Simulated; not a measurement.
# MnGa4 (Im-3m): the volume at zero pressure, part 3 of 3

Where does the pressure of MnGa4 (Im-3m) vanish?

DFT r²SCAN, scalar-relativistic, plane waves, PAW. The steps go on from the part before.

## (7) A new volume, run 6

input.yaml reads:

```yaml
crystal:
  lattice:
    - [-2.7736989759, 2.7736989759, 2.7736989759]
    - [2.7736989759, -2.7736989759, 2.7736989759]
    - [2.7736989759, 2.7736989759, -2.7736989759]
  atoms:
    - { symbol: Mn, position: [0.0, 0.0, 0.0], spin: 1.3 }
    - { symbol: Ga, position: [0.0, 0.0, 0.5] }
    - { symbol: Ga, position: [0.0, 0.5, 0.0] }
    - { symbol: Ga, position: [0.5, 0.0, 0.0] }
    - { symbol: Ga, position: [0.5, 0.5, 0.5] }
basis:
  ecutwfc: 500
  ecutrho_ratio: 4
kpoints:
  mp_grid: { grid: [10, 10, 10] }
hamiltonian:
  xc: r2scan
scf:
  occupations: { method: gaussian, width: 0.05 }
output:
  forces: true
  stress: true
  eigenvalues: true
  populations: true
magnetization:
  spin_polarized: true
```

Command:

```sh
$ dft run input.yaml --threads 2 --pin off --max-ram 5120MiB --backend cpu --events-out ev --progress --plain --runs-dir out
```

What it wrote:

```text
Warning: RAYON_NUM_THREADS=2 ignored (pool sized by the plan → 2); use --threads N
Engine: dft, x86_64-unknown-linux-gnu
Pseudopotentials: kind: paw
Pseudopotential: Mn, paw, valence charge 15, recommended cutoff 500 eV (meta_gga), Mn.paw
Pseudopotential: Ga, paw, valence charge 13, recommended cutoff 500 eV (meta_gga), Ga.paw
Functional definition: r2SCAN
  parameter k0 = 0.174
  parameter k1 = 0.065
  parameter a1 = 4.9479
  exchange = r2scan_x(k0 = k0, k1 = k1, a1 = a1)
  correlation = r2scan_c
Crystal: 5 atoms, lattice volume = 85.357 Å³
Basis set: ecut = 500 eV, 2171 PW (Γ), exchange–correlation on 144×144×144 points (64 copies of the dense FFT grid, shifted against one another)
Bands: 41, of which v1, the nominal top of the filled ones, is band 34 counted from 1 (33 counted from 0)
Symmetry: 48 space group operations
Space group: Im-3m (ITA 229), of the structure as read, at distance tolerance 4.4e-5 Å
Magnetic group: BNS 229.140 (UNI 1642), of the structure as read, at distance tolerance 4.4e-5 Å
k-points: 47 of 1000
Non-local potential: Mn, projectors of the file, l = 0: 3, l = 1: 2, l = 2: 3, l = 3: 1
Non-local potential: Ga, projectors of the file, l = 0: 2, l = 1: 2, l = 2: 3, l = 3: 1
PAW form: soft (Blöchl's): semilocal exchange-correlation on the pseudo side does not see the compensation charge
PAW frozen core: Mn, regenerated for the run's functional (the file was generated under x = pbe(κ = 0.804, μ = 0.2195149727645171), c = pbe(β = 0.06672455060314922))
PAW frozen core: Ga, regenerated for the run's functional (the file was generated under x = pbe(κ = 0.804, μ = 0.2195149727645171), c = pbe(β = 0.06672455060314922))
PAW one-centre angular grid: Mn, 590 points (default); XC on 160 Gauss nodes
PAW one-centre angular grid: Ga, 590 points (default); XC on 160 Gauss nodes
Initial density: superposition of atomic densities (chi_scale 0.1, normalization cell)
Starting moments: Σ|m| = 1.3 μB on 1 of 5 sites
Initial wavefunctions: pseudopotential atomic-orbital guess
Functional: x = r2scan, c = r2scan; τ floored in thin density (d = 2e-4 eV/Å³)
SCF iter   1: F=—  HF=-19064.517742 eV  |F-HF|=—  |Δ(HF+E_count)|=         —  Δρ=2.49e-2 (↑2.49e-2 ↓2.44e-2)  dr2=2.51e0  dr2_τ=1.53e-2  dr2_m=3.97e-2  M=0.858 μB ∫|m|=1.415 μB  β_m=0.88  ethr=3.10e-3  ⟨swp⟩=6.2  Hψ=13277  notcnv=0  defer=1
Mixer restart at iter 1: flushing history
preconditioner: auto → Kerker (q_TF=auto, 2.620 Å⁻¹)  [metal: Δε(μ)=0.016 eV  Ē_g=14.713 eV  σ=0.050 eV  W_gap=0.18  n_scr=18 (ndim 8)  ℏωp=30.9 eV  f_vac=0.000  D(μ)=1.76/eV (n_scr^D=12)]
spin=Collinear: Kerker preconditioning applied to the charge; magnetization (m = ρ↑ − ρ↓) channel mixes plain (no charge-response kernel on spin).
SCF iter   2: F=—  HF=-19064.551780 eV  |F-HF|=—  |Δ(HF+E_count)|=   3.40e-2  Δρ=1.97e-2 (↑1.97e-2 ↓1.84e-2)  dr2=2.58e0  dr2_τ=2.61e-3  dr2_m=1.11e-2  M=0.858 μB ∫|m|=1.510 μB  β_m=1.00  ethr=3.10e-3  ⟨swp⟩=2.0  Hψ=5087  notcnv=0  defer=207  κ⁻¹=1.0e0(r=1)
SCF iter   3: F=—  HF=-19064.859730 eV  |F-HF|=—  |Δ(HF+E_count)|=   3.08e-1  Δρ=1.82e-2 (↑1.82e-2 ↓1.73e-2)  dr2=2.43e0  dr2_τ=1.61e-3  dr2_m=3.97e-3  M=0.858 μB ∫|m|=1.522 μB  β_m=1.00  ethr=3.10e-3  ⟨swp⟩=2.0  Hψ=4296  notcnv=0  defer=200  κ⁻¹=1.1e-2(r=2)
SCF iter   4: F=—  HF=-19065.355791 eV  |F-HF|=—  |Δ(HF+E_count)|=   4.96e-1  Δρ=8.44e-3 (↑8.44e-3 ↓6.96e-3)  dr2=3.32e-1  dr2_τ=2.23e-3  dr2_m=7.63e-3  M=0.858 μB ∫|m|=1.496 μB  β_m=1.00  ethr=3.10e-3  ⟨swp⟩=3.2  Hψ=5838  notcnv=0  defer=211  κ⁻¹=1.7e-3(r=3)
SCF iter   5: F=—  HF=-19064.744076 eV  |F-HF|=—  |Δ(HF+E_count)|=   6.12e-1  Δρ=8.79e-3 (↑8.79e-3 ↓8.45e-3)  dr2=1.21e-1  dr2_τ=1.97e-3  dr2_m=2.93e-4  M=0.858 μB ∫|m|=1.461 μB  β_m=0.67  ethr=4.95e-4  ⟨swp⟩=2.6  Hψ=7195  notcnv=0  defer=204  κ⁻¹=7.0e-4(r=4)
SCF iter   6: F=—  HF=-19065.425092 eV  |F-HF|=—  |Δ(HF+E_count)|=         —  Δρ=3.66e-3 (↑3.34e-3 ↓3.66e-3)  dr2=3.69e-2  dr2_τ=1.63e-4  dr2_m=8.78e-4  M=0.857 μB ∫|m|=1.484 μB  β_m=1.00  ethr=1.81e-4  ⟨swp⟩=3.0  Hψ=7920  notcnv=0  defer=204
Mixer restart at iter 6: flushing history
SCF iter   7: F=—  HF=-19065.507452 eV  |F-HF|=—  |Δ(HF+E_count)|=   8.24e-2  Δρ=3.81e-3 (↑3.72e-3 ↓3.81e-3)  dr2=5.63e-2  dr2_τ=2.05e-4  dr2_m=7.23e-5  M=0.859 μB ∫|m|=1.478 μB  β_m=0.99  ethr=5.51e-5  ⟨swp⟩=2.0  Hψ=4994  notcnv=0  defer=204  κ⁻¹=1.0e0(r=1)
SCF iter   8: F=—  HF=-19065.410739 eV  |F-HF|=—  |Δ(HF+E_count)|=   9.67e-2  Δρ=4.76e-3 (↑4.76e-3 ↓4.15e-3)  dr2=6.61e-2  dr2_τ=2.72e-4  dr2_m=2.87e-4  M=0.857 μB ∫|m|=1.470 μB  β_m=1.00  ethr=5.51e-5  ⟨swp⟩=2.0  Hψ=4763  notcnv=0  defer=208  κ⁻¹=2.8e-1(r=2)
SCF iter   9: F=—  HF=-19065.602162 eV  |F-HF|=—  |Δ(HF+E_count)|=   1.91e-1  Δρ=1.95e-3 (↑1.95e-3 ↓1.79e-3)  dr2=1.87e-2  dr2_τ=1.77e-5  dr2_m=9.67e-5  M=0.866 μB ∫|m|=1.511 μB  β_m=1.00  ethr=5.51e-5  ⟨swp⟩=2.9  Hψ=7704  notcnv=0  defer=208  κ⁻¹=7.8e-3(r=3)
SCF iter  10: F=—  HF=-19065.624339 eV  |F-HF|=—  |Δ(HF+E_count)|=   2.22e-2  Δρ=1.01e-3 (↑1.01e-3 ↓9.29e-4)  dr2=5.48e-3  dr2_τ=8.99e-6  dr2_m=3.94e-5  M=0.874 μB ∫|m|=1.533 μB  β_m=1.00  ethr=2.79e-5  ⟨swp⟩=2.0  Hψ=5429  notcnv=0  defer=208  κ⁻¹=4.5e-3(r=4)
SCF iter  11: F=—  HF=-19065.630356 eV  |F-HF|=—  |Δ(HF+E_count)|=   6.02e-3  Δρ=4.13e-4 (↑2.43e-4 ↓4.13e-4)  dr2=2.90e-4  dr2_τ=1.97e-6  dr2_m=1.45e-5  M=0.878 μB ∫|m|=1.552 μB  β_m=1.00  ethr=8.18e-6  ⟨swp⟩=2.0  Hψ=7498  notcnv=0  defer=210  κ⁻¹=5.9e-4(r=5)
SCF iter  12: F=—  HF=-19065.630224 eV  |F-HF|=—  |Δ(HF+E_count)|=   1.31e-4  Δρ=2.11e-4 (↑2.11e-4 ↓1.44e-4)  dr2=5.53e-5  dr2_τ=6.44e-7  dr2_m=8.47e-6  M=0.878 μB ∫|m|=1.549 μB  β_m=1.00  ethr=4.32e-7  ⟨swp⟩=2.0  Hψ=6873  notcnv=0  defer=210  κ⁻¹=3.3e-4(r=6)
SCF iter  13: F=—  HF=-19065.630210 eV  |F-HF|=—  |Δ(HF+E_count)|=   1.43e-5  Δρ=7.37e-5 (↑7.37e-5 ↓6.53e-5)  dr2=9.63e-6  dr2_τ=1.24e-7  dr2_m=4.83e-7  M=0.877 μB ∫|m|=1.549 μB  β_m=1.00  ethr=8.25e-8  ⟨swp⟩=2.0  Hψ=7010  notcnv=0  defer=210  κ⁻¹=8.8e-5(r=7)
SCF iter  14: F=—  HF=-19065.630228 eV  |F-HF|=—  |Δ(HF+E_count)|=   1.75e-5  Δρ=4.70e-5 (↑4.70e-5 ↓4.55e-5)  dr2=5.34e-6  dr2_τ=1.64e-8  dr2_m=2.89e-8  M=0.877 μB ∫|m|=1.549 μB  β_m=1.00  ethr=1.44e-8  ⟨swp⟩=2.0  Hψ=7022  notcnv=0  defer=210  κ⁻¹=6.5e-6(r=8)
SCF iter  15: F=—  HF=-19065.630223 eV  |F-HF|=—  |Δ(HF+E_count)|=   4.13e-6  Δρ=2.30e-5 (↑2.30e-5 ↓2.24e-5)  dr2=3.31e-7  dr2_τ=5.71e-9  dr2_m=2.77e-7  M=0.877 μB ∫|m|=1.550 μB  β_m=1.00  ethr=7.97e-9  ⟨swp⟩=2.0  Hψ=5750  notcnv=0  defer=210  κ⁻¹=2.4e-6(r=8)
SCF iter  16: F=—  HF=-19065.630225 eV  |F-HF|=—  |Δ(HF+E_count)|=   1.91e-6  Δρ=1.39e-5 (↑6.17e-6 ↓1.39e-5)  dr2=2.71e-7  dr2_τ=1.38e-9  dr2_m=2.05e-8  M=0.877 μB ∫|m|=1.549 μB  β_m=1.00  ethr=4.94e-10  ⟨swp⟩=2.1  Hψ=7031  notcnv=0  defer=210  κ⁻¹=7.5e-7(r=8)
SCF iter  17: F=—  HF=-19065.630226 eV  |F-HF|=—  |Δ(HF+E_count)|=   5.57e-7  Δρ=6.09e-6 (↑4.38e-6 ↓6.09e-6)  dr2=6.78e-8  dr2_τ=5.46e-10  dr2_m=1.67e-9  M=0.877 μB ∫|m|=1.549 μB  β_m=1.00  ethr=4.05e-10  ⟨swp⟩=2.0  Hψ=5887  notcnv=0  defer=210  κ⁻¹=2.9e-7(r=8)
SCF iter  18: F=—  HF=-19065.630226 eV  |F-HF|=—  |Δ(HF+E_count)|=   1.69e-7  Δρ=3.23e-6 (↑3.23e-6 ↓2.13e-6)  dr2=2.32e-8  dr2_τ=5.79e-11  dr2_m=9.05e-10  M=0.877 μB ∫|m|=1.549 μB  β_m=1.00  ethr=1.01e-10  ⟨swp⟩=2.0  Hψ=7024  notcnv=0  defer=210  κ⁻¹=1.9e-7(r=8)
SCF iter  19: F=-19065.630226 eV  HF=-19065.630226 eV  |F-HF|=3.06e-8  |Δ(HF+E_count)|=   1.49e-8  Δρ=2.33e-6 (↑2.02e-6 ↓2.33e-6)  dr2=1.18e-8  dr2_τ=3.33e-11  dr2_m=7.68e-11  M=0.877 μB ∫|m|=1.549 μB  ethr=3.46e-11  ⟨swp⟩=8.2  Hψ=16599  notcnv=0
SCF 1 converged in 19 iterations: F = -19065.630226 eV  dr2 = 1.18e-8
this state was not tested for a lower state beside it, because the mixer in use, unlike msr1, does not test its closes by its own steps (another_mixer; see scf.mixing.algorithm and scf.lower_state_search)
SCF converged after 19 iterations
Magnetization: 0.8773 μB (33.9387 up, 33.0613 down)
Absolute magnetization: 1.5412 μB (∫|ρ↑−ρ↓|, with the PAW one-centre terms)
Spin contamination: 0.1567 ħ² per cell (⟨S²⟩ above its minimum at these occupations)
Per-site moments (μB) at R_I (Å): [(1.1589530486170376, 0.990863682426866), (-0.032785219710556604, 0.990863682426866), (-0.03278521971055652, 0.990863682426866), (-0.03278521971055668, 0.990863682426866), (-0.032785219710556625, 0.990863682426866)]
Free energy (F): -19065.630226 eV
Harris-Foulkes:  -19065.630226 eV  (|F-HF|=3.06e-8)
Internal energy: -19065.628036 eV  (E = F + TS)
E sigma→0 (E₀):  -19065.629131 eV
Entropy (-TS):   -0.002190 eV (-0.438 meV/atom)
Fermi energy:    10.978522 eV
--- Per-component energies (eV) ---
  E_band       = -421.678284
  E_kinetic    = 771.948480
  E_local      = -9729.671170  (includes V_loc(G=0)·N_el)
  E_nonlocal   = 1938.483791
  E_hartree    = 4486.201742
  E_xc         = -363.084624
  E_vxc        = -405.911548  (∫ρ·V_xc dr)
  E_paw        = -9313.364721  (= ΣΔE_a)
  E_vpaw       = -1993.434488  (= ΣTr[D̂ρ^β])
  E_aug_tail   = -0.000147  (compensation charges beyond the density's cutoff)
  E_vtau       = 24.496663  (kinetic-family band-sum trace: ∫τ·v_τ [+ j·A + Jᵃ·Aᵃ] dr)
  E_ewald      = -6853.246064
  E_core_change = -2.895323  (= ΣΔE_core)
  E_smearing   = -0.002190  (= −TS)
  E_closure    = 0.000000  (closes the sum)
  Σ components = -19065.630226   (vs F -19065.630226, Δ=0.00e0)
--- Forces (eV/Å), atoms counted from 1 ---
  atom   1  Mn    -0.00000000    -0.00000000    -0.00000000
  atom   2  Ga     0.00000000    -0.00000000    -0.00000000
  atom   3  Ga     0.00000000    -0.00000000    -0.00000000
  atom   4  Ga     0.00000000    -0.00000000    -0.00000000
  atom   5  Ga    -0.00000000     0.00000000     0.00000000
  max |Σ_I F_I| component: 2.52e-29 eV/Å
--- Stress (GPa, compression-positive) ---
        0.001119      -0.000000      -0.000000
       -0.000000       0.001119      -0.000000
        0.000000       0.000000       0.001119
  P = ⅓ Tr σ = 0.0011 GPa (0.011 kbar)
--- Band table (eV; the first three rows and the last of 94) ---
  k-point 0 ↑: bands = ["-71.9539", "-39.4708", "-39.4708", "-39.4708", "-4.7446", "-4.7446", "-4.6475", "-4.6376", "-4.6376", "-4.5701", "-4.5701", "-4.5701", "-4.4047", "-4.4047", "-4.4047", "-4.3954", "-4.3954", "-4.3954", "-4.2644", "-4.2644", "-4.2644", "-4.1135", "-4.1135", "-4.1135", "-0.4398", "6.8364", "6.8364", "6.8364", "8.9475", "8.9475", "9.0395", "9.0395", "9.0395", "9.9504", "9.9504", "9.9504", "12.4214", "12.4214", "12.4214", "14.9039", "15.7229"]
  k-point 1 ↑: bands = ["-71.9539", "-39.4709", "-39.4709", "-39.4708", "-4.7389", "-4.7321", "-4.6383", "-4.6303", "-4.6276", "-4.5730", "-4.5610", "-4.5607", "-4.4086", "-4.4046", "-4.4023", "-4.4012", "-4.3949", "-4.3948", "-4.2708", "-4.2672", "-4.2667", "-4.1310", "-4.1224", "-4.1216", "-0.3375", "6.4877", "6.6455", "6.7627", "8.6931", "8.8292", "8.8467", "9.0032", "9.0652", "10.0669", "10.1809", "10.2262", "12.5311", "12.6957", "12.7182", "15.2588", "15.9550"]
  k-point 2 ↑: bands = ["-71.9539", "-39.4713", "-39.4710", "-39.4708", "-4.7227", "-4.6960", "-4.6157", "-4.6086", "-4.5969", "-4.5810", "-4.5350", "-4.5342", "-4.4201", "-4.4182", "-4.4081", "-4.4016", "-4.3891", "-4.3866", "-4.2902", "-4.2752", "-4.2732", "-4.1810", "-4.1476", "-4.1445", "-0.0307", "5.5536", "6.2533", "6.5864", "8.1625", "8.6827", "8.7278", "8.9163", "8.9747", "10.4363", "10.5580", "10.7665", "12.9608", "13.1277", "13.4592", "16.1768", "16.4424"]
  k-point 46 ↓: bands = ["-70.2890", "-37.8158", "-37.8158", "-37.8158", "-4.7127", "-4.7127", "-4.7127", "-4.5968", "-4.5968", "-4.5968", "-4.4640", "-4.4640", "-4.4640", "-4.4146", "-4.4146", "-4.4146", "-4.3759", "-4.3759", "-4.3759", "-4.2875", "-4.2875", "-4.2406", "-4.1104", "-4.1104", "3.8549", "3.8549", "3.8549", "5.1902", "6.0653", "6.0653", "8.8629", "8.8629", "8.8629", "12.3553", "12.3553", "13.8679", "15.0068", "15.0068", "15.0068", "18.3563", "18.3563"]
--- Löwdin populations: 5 sites ---
  site symbol       q [e]    m [muB]
     0     Mn     14.5236     1.2287
     1     Ga     13.0850    -0.0839
     2     Ga     13.0850    -0.0839
     3     Ga     13.0850    -0.0839
     4     Ga     13.0850    -0.0839
  spilling = 0.002036 (of n_electrons = 67.000000)
```

Wall time 25 s (2 threads of Intel Xeon 6975P-C (Granite Rapids), shared host); peak memory 0.84 GiB.

This gives: volume 17.071 Å³/atom, pressure 0.00 GPa, metallic, moments in the atoms' spheres Mn 1.16 μB.

## (8) The runs together

| run | functional | volume (Å³/atom) | pressure (GPa) | energy from the first of its functional (meV/atom) | k mesh |
| --- | --- | --- | --- | --- | --- |
| 1 | PBE | 17.038 | 2.67 | 0.0 | 6×6×6 |
| 2 | PBE | 17.341 | 0.91 | -3.3 | 6×6×6 |
| 3 | PBE | 17.511 | 0.00 | -3.8 | 6×6×6 |
| 4 | r2SCAN | 17.511 | -2.39 | 0.0 | 10×10×10 |
| 5 | r2SCAN | 17.232 | -0.91 | -2.9 | 10×10×10 |
| 6 | r2SCAN | 17.071 | 0.00 | -3.3 | 10×10×10 |

The functional changes along the chain: a cheaper one finds the volume first.

## (9) Outcome

This closing draws on all 3 parts. Changes of volume or cell count from the first structure of part 1.

```
              quantity                                                                      value
                volume                                                             17.071 Å³/atom
              pressure                                                                   0.00 GPa
     conventional cell  a = 5.547 Å, b = 5.547 Å, c = 5.547 Å, α = 90.00°, β = 90.00°, γ = 90.00°
       gap on the mesh                                                               none (metal)
moments in the spheres                                                                 Mn 1.16 μB
```

What this shows: The volume went from 17.04 to 17.07 Å³/atom (+0.2 %), where 0.00 GPa is left. Only the order of the starting moments is followed; others weren't tried in this session.
